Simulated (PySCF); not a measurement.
# USVWN5/def2-TZVPPD (core potential) run of InHSBr (SMILES [SH][In][Br])

Aim: the vertical ionisation energy of InHSBr at USVWN5/def2-TZVPPD (core potential), from 2 runs. Input form: a Python script.

Program for the calculation: PySCF 2.14.0.

**1. Starting point**

InHSBr: 4 atoms, total charge 0, spin state doublet. As SMILES, `[SH][In][Br]`. The shape is that of a PBE0-D4/def2-TZVP optimisation.

Bond lengths: S1–In2 2.430 Å, In2–Br3 2.505 Å, S1–H4 1.344 Å. Angles: S1–In2–Br3 116.5°, In2–S1–H4 92.9°.

**2. The energy at USVWN5/def2-TZVPPD (core potential)**

File job.py:

```python
from pyscf import gto, dft

mol = gto.M(
    atom='''
S       -1.137400      -0.834500       0.480600
In       0.480200       0.729600      -0.437100
Br       2.897200       0.144600      -0.132800
H       -2.184500      -0.100000       0.068900
''',
    spin=1,
    ecp={'In': 'def2-svp'},
    basis='def2-tzvppd',
    max_memory=1860,
    verbose=3,
    charge=0,
)

mf = dft.UKS(mol, xc='svwn')
mf.grids.level = 4
mf.conv_tol = 1e-10
mf.kernel()
if not mf.converged:
    mf = mf.newton().run(mf.mo_coeff, mf.mo_occ)

e_final = mf.e_tot
print('E = %.10f Eh' % e_final)
```

On the command line:

```bash
$ OMP_NUM_THREADS=1 python job.py
```

Standard output:

```text
converged SCF energy = -3157.95096450234  <S^2> = 0.75131069  2S+1 = 2.0013103
E = -3157.9509645023 Eh
```

It took 48 s on 1 thread of Arm Neoverse V1, shared host; peak memory 1.3 GiB.

**3. The singlet cation**

File input.py:

```python
from pyscf import gto, dft

system = gto.M(
    atom='''
S       -1.137400      -0.834500       0.480600
In       0.480200       0.729600      -0.437100
Br       2.897200       0.144600      -0.132800
H       -2.184500      -0.100000       0.068900
''',
    basis='def2-tzvppd',
    ecp={'In': 'def2-svp'},
    verbose=4,
    charge=1,
    max_memory=1860,
)

mf = dft.RKS(system)
mf.xc = 'svwn'
mf.grids.level = 4
mf.conv_tol = 1e-10
mf.kernel()
if not mf.converged:
    mf = mf.newton().run(mf.mo_coeff, mf.mo_occ)

energy = mf.e_tot
print('E = %.10f Eh' % energy)
```

On the command line:

```bash
$ OMP_NUM_THREADS=1 python input.py
```

Standard output:

```text
PySCF version 2.14.0

[INPUT] num. atoms = 4
[INPUT] num. electrons = 72
[INPUT] charge = 1
[INPUT] spin (= nelec alpha-beta = 2S) = 0
[INPUT] symmetry False subgroup None
[INPUT] Mole.unit = angstrom
[INPUT] Symbol           X                Y                Z      unit          X                Y                Z       unit  Magmom
[INPUT]  1 S     -1.137400000000  -0.834500000000   0.480600000000 AA   -2.149374494080  -1.576976450950   0.908202375466 Bohr   0.0
[INPUT]  2 In     0.480200000000   0.729600000000  -0.437100000000 AA    0.907446485016   1.378744180483  -0.825999289047 Bohr   0.0
[INPUT]  3 Br     2.897200000000   0.144600000000  -0.132800000000 AA    5.474914528090   0.273254397612  -0.250955629342 Bohr   0.0
[INPUT]  4 H     -2.184500000000  -0.100000000000   0.068900000000 AA   -4.128106719112  -0.188972612457   0.130202129983 Bohr   0.0

nuclear repulsion = 312.883103579264
number of shells = 61
number of NR pGTOs = 300
number of NR cGTOs = 181
basis = def2-tzvppd
ecp = {'In': 'def2-svp'}

******** <class 'pyscf.dft.rks.RKS'> ********
method = RKS
initial guess = minao
damping factor = 0
level_shift factor = 0
DIIS = <class 'pyscf.scf.diis.CDIIS'>
diis_start_cycle = 1
diis_space = 8
diis_damp = 0
SCF conv_tol = 1e-10
SCF conv_tol_grad = None
SCF max_cycles = 50
direct_scf = True
direct_scf_tol = 1e-13
XC library pyscf.dft.libxc version 7.0.0
    S. Lehtola, C. Steigemann, M. J.T. Oliveira, and M. A.L. Marques.,  SoftwareX 7, 1–5 (2018)
XC functionals = svwn
    P. A. M. Dirac.,  Math. Proc. Cambridge Philos. Soc. 26, 376 (1930)
    F. Bloch.,  Z. Phys. 57, 545 (1929)
    S. H. Vosko, L. Wilk, and M. Nusair.,  Can. J. Phys. 58, 1200 (1980)
radial grids:
    Treutler-Ahlrichs [JCP 102, 346 (1995); DOI:10.1063/1.469408] (M4) radial grids

becke partition: Becke, JCP 88, 2547 (1988); DOI:10.1063/1.454033
pruning grids: <function nwchem_prune>
grids dens level: 4
symmetrized grids: False
atomic radii adjust function: <function treutler_atomic_radii_adjust>
small_rho_cutoff = 0
Set gradient conv threshold to 1e-05
Initial guess from minao.
tot grids = 106712
init E= -3124.39675191805
  HOMO = -0.528299808593904  LUMO = -0.526334328387138  gap/eV = 0.05348
cycle= 1 E= -3155.4235295236  delta_E=  -31  |g|= 3.03  |ddm|= 45.1
  HOMO = -0.205320902238304  LUMO = -0.201570540166287  gap/eV = 0.10205
cycle= 2 E= -3105.22309970593  delta_E= 50.2  |g|= 8.61  |ddm|= 13.1
  HOMO = -0.492764188287925  LUMO = -0.487007494962219  gap/eV = 0.15665
cycle= 3 E= -3156.66325430363  delta_E= -51.4  |g|= 1.38  |ddm|= 10.9
  HOMO = -0.338215196537271  LUMO = -0.270334930899182  gap/eV = 1.84712
cycle= 4 E= -3152.52439878985  delta_E= 4.14  |g|=  3.2  |ddm|= 4.78
  HOMO = -0.414445927638023  LUMO = -0.33789845565611  gap/eV = 2.08296
cycle= 5 E= -3157.37983472636  delta_E= -4.86  |g|= 0.857  |ddm|= 4.21
  HOMO = -0.393041891969545  LUMO = -0.38141431885421  gap/eV = 0.31640
cycle= 6 E= -3157.56725218662  delta_E= -0.187  |g|= 0.482  |ddm|= 1.66
  HOMO = -0.441523553682182  LUMO = -0.399984401882871  gap/eV = 1.13034
cycle= 7 E= -3157.62282136392  delta_E= -0.0556  |g|= 0.228  |ddm|= 0.812
  HOMO = -0.441714325510918  LUMO = -0.410810461319599  gap/eV = 0.84094
cycle= 8 E= -3157.63695478741  delta_E= -0.0141  |g|= 0.0909  |ddm|= 0.49
  HOMO = -0.448844003252333  LUMO = -0.413841510065093  gap/eV = 0.95247
cycle= 9 E= -3157.63673841877  delta_E= 0.000216  |g|= 0.0765  |ddm|= 0.21
  HOMO = -0.445559514865068  LUMO = -0.412898015643003  gap/eV = 0.88876
cycle= 10 E= -3157.6390031442  delta_E= -0.00226  |g|= 0.0239  |ddm|= 0.161
  HOMO = -0.445598540651376  LUMO = -0.413260633034242  gap/eV = 0.87996
cycle= 11 E= -3157.63922741005  delta_E= -0.000224  |g|= 0.00474  |ddm|= 0.0508
  HOMO = -0.44570359857147  LUMO = -0.4132356319207  gap/eV = 0.88350
cycle= 12 E= -3157.63923461595  delta_E= -7.21e-06  |g|= 0.00165  |ddm|= 0.012
  HOMO = -0.445644818924898  LUMO = -0.413226029392433  gap/eV = 0.88216
cycle= 13 E= -3157.63923533692  delta_E= -7.21e-07  |g|= 0.000309  |ddm|= 0.00261
  HOMO = -0.44565226557415  LUMO = -0.413214795138692  gap/eV = 0.88267
cycle= 14 E= -3157.63923536326  delta_E= -2.63e-08  |g|= 0.000113  |ddm|= 0.000441
  HOMO = -0.445656260112482  LUMO = -0.41321901854771  gap/eV = 0.88266
cycle= 15 E= -3157.63923536956  delta_E= -6.3e-09  |g|= 8.97e-06  |ddm|= 0.000265
  HOMO = -0.445655901679259  LUMO = -0.413219461727677  gap/eV = 0.88264
cycle= 16 E= -3157.63923536958  delta_E= -2.64e-11  |g|= 3.37e-06  |ddm|= 1.48e-05
  HOMO = -0.445656121329706  LUMO = -0.413219212070217  gap/eV = 0.88265
Extra cycle  E= -3157.63923536957  delta_E= 1.36e-11  |g|= 6.24e-06  |ddm|= 2e-05
converged SCF energy = -3157.63923536957
E = -3157.6392353696 Eh
```

Run time: 27 s. Hardware: 1 thread of Arm Neoverse V1, shared host; peak memory 1.3 GiB.

**4. Results**

At USVWN5/def2-TZVPPD (core potential):

| quantity | value |
| --- | --- |
| doublet InHSBr: total energy | -3157.95096 Eh |
| doublet InHSBr: dipole moment | 2.76 D |
| doublet InHSBr: HOMO energy (highest over α and β) | -5.75 eV |
| doublet InHSBr: LUMO energy (lowest over α and β) | -5.18 eV |
| doublet InHSBr: ⟨S²⟩ | 0.751 |
| singlet cation: total energy | -3157.63924 Eh |
| singlet cation: HOMO energy | -12.13 eV |
| singlet cation: LUMO energy | -11.24 eV |
| singlet cation: HOMO–LUMO gap | 0.88 eV |
| vertical ionisation energy (to the singlet cation) | 8.483 eV |

**Reading.** Removing an electron at fixed nuclei costs 8.48 eV (818 kJ/mol). Only the singlet of the ionised species was computed; a triplet could lie lower. Mulliken charges (singlet cation) run from -0.17 on S1 to +0.99 on In2; in a basis this large or diffuse they mean little.
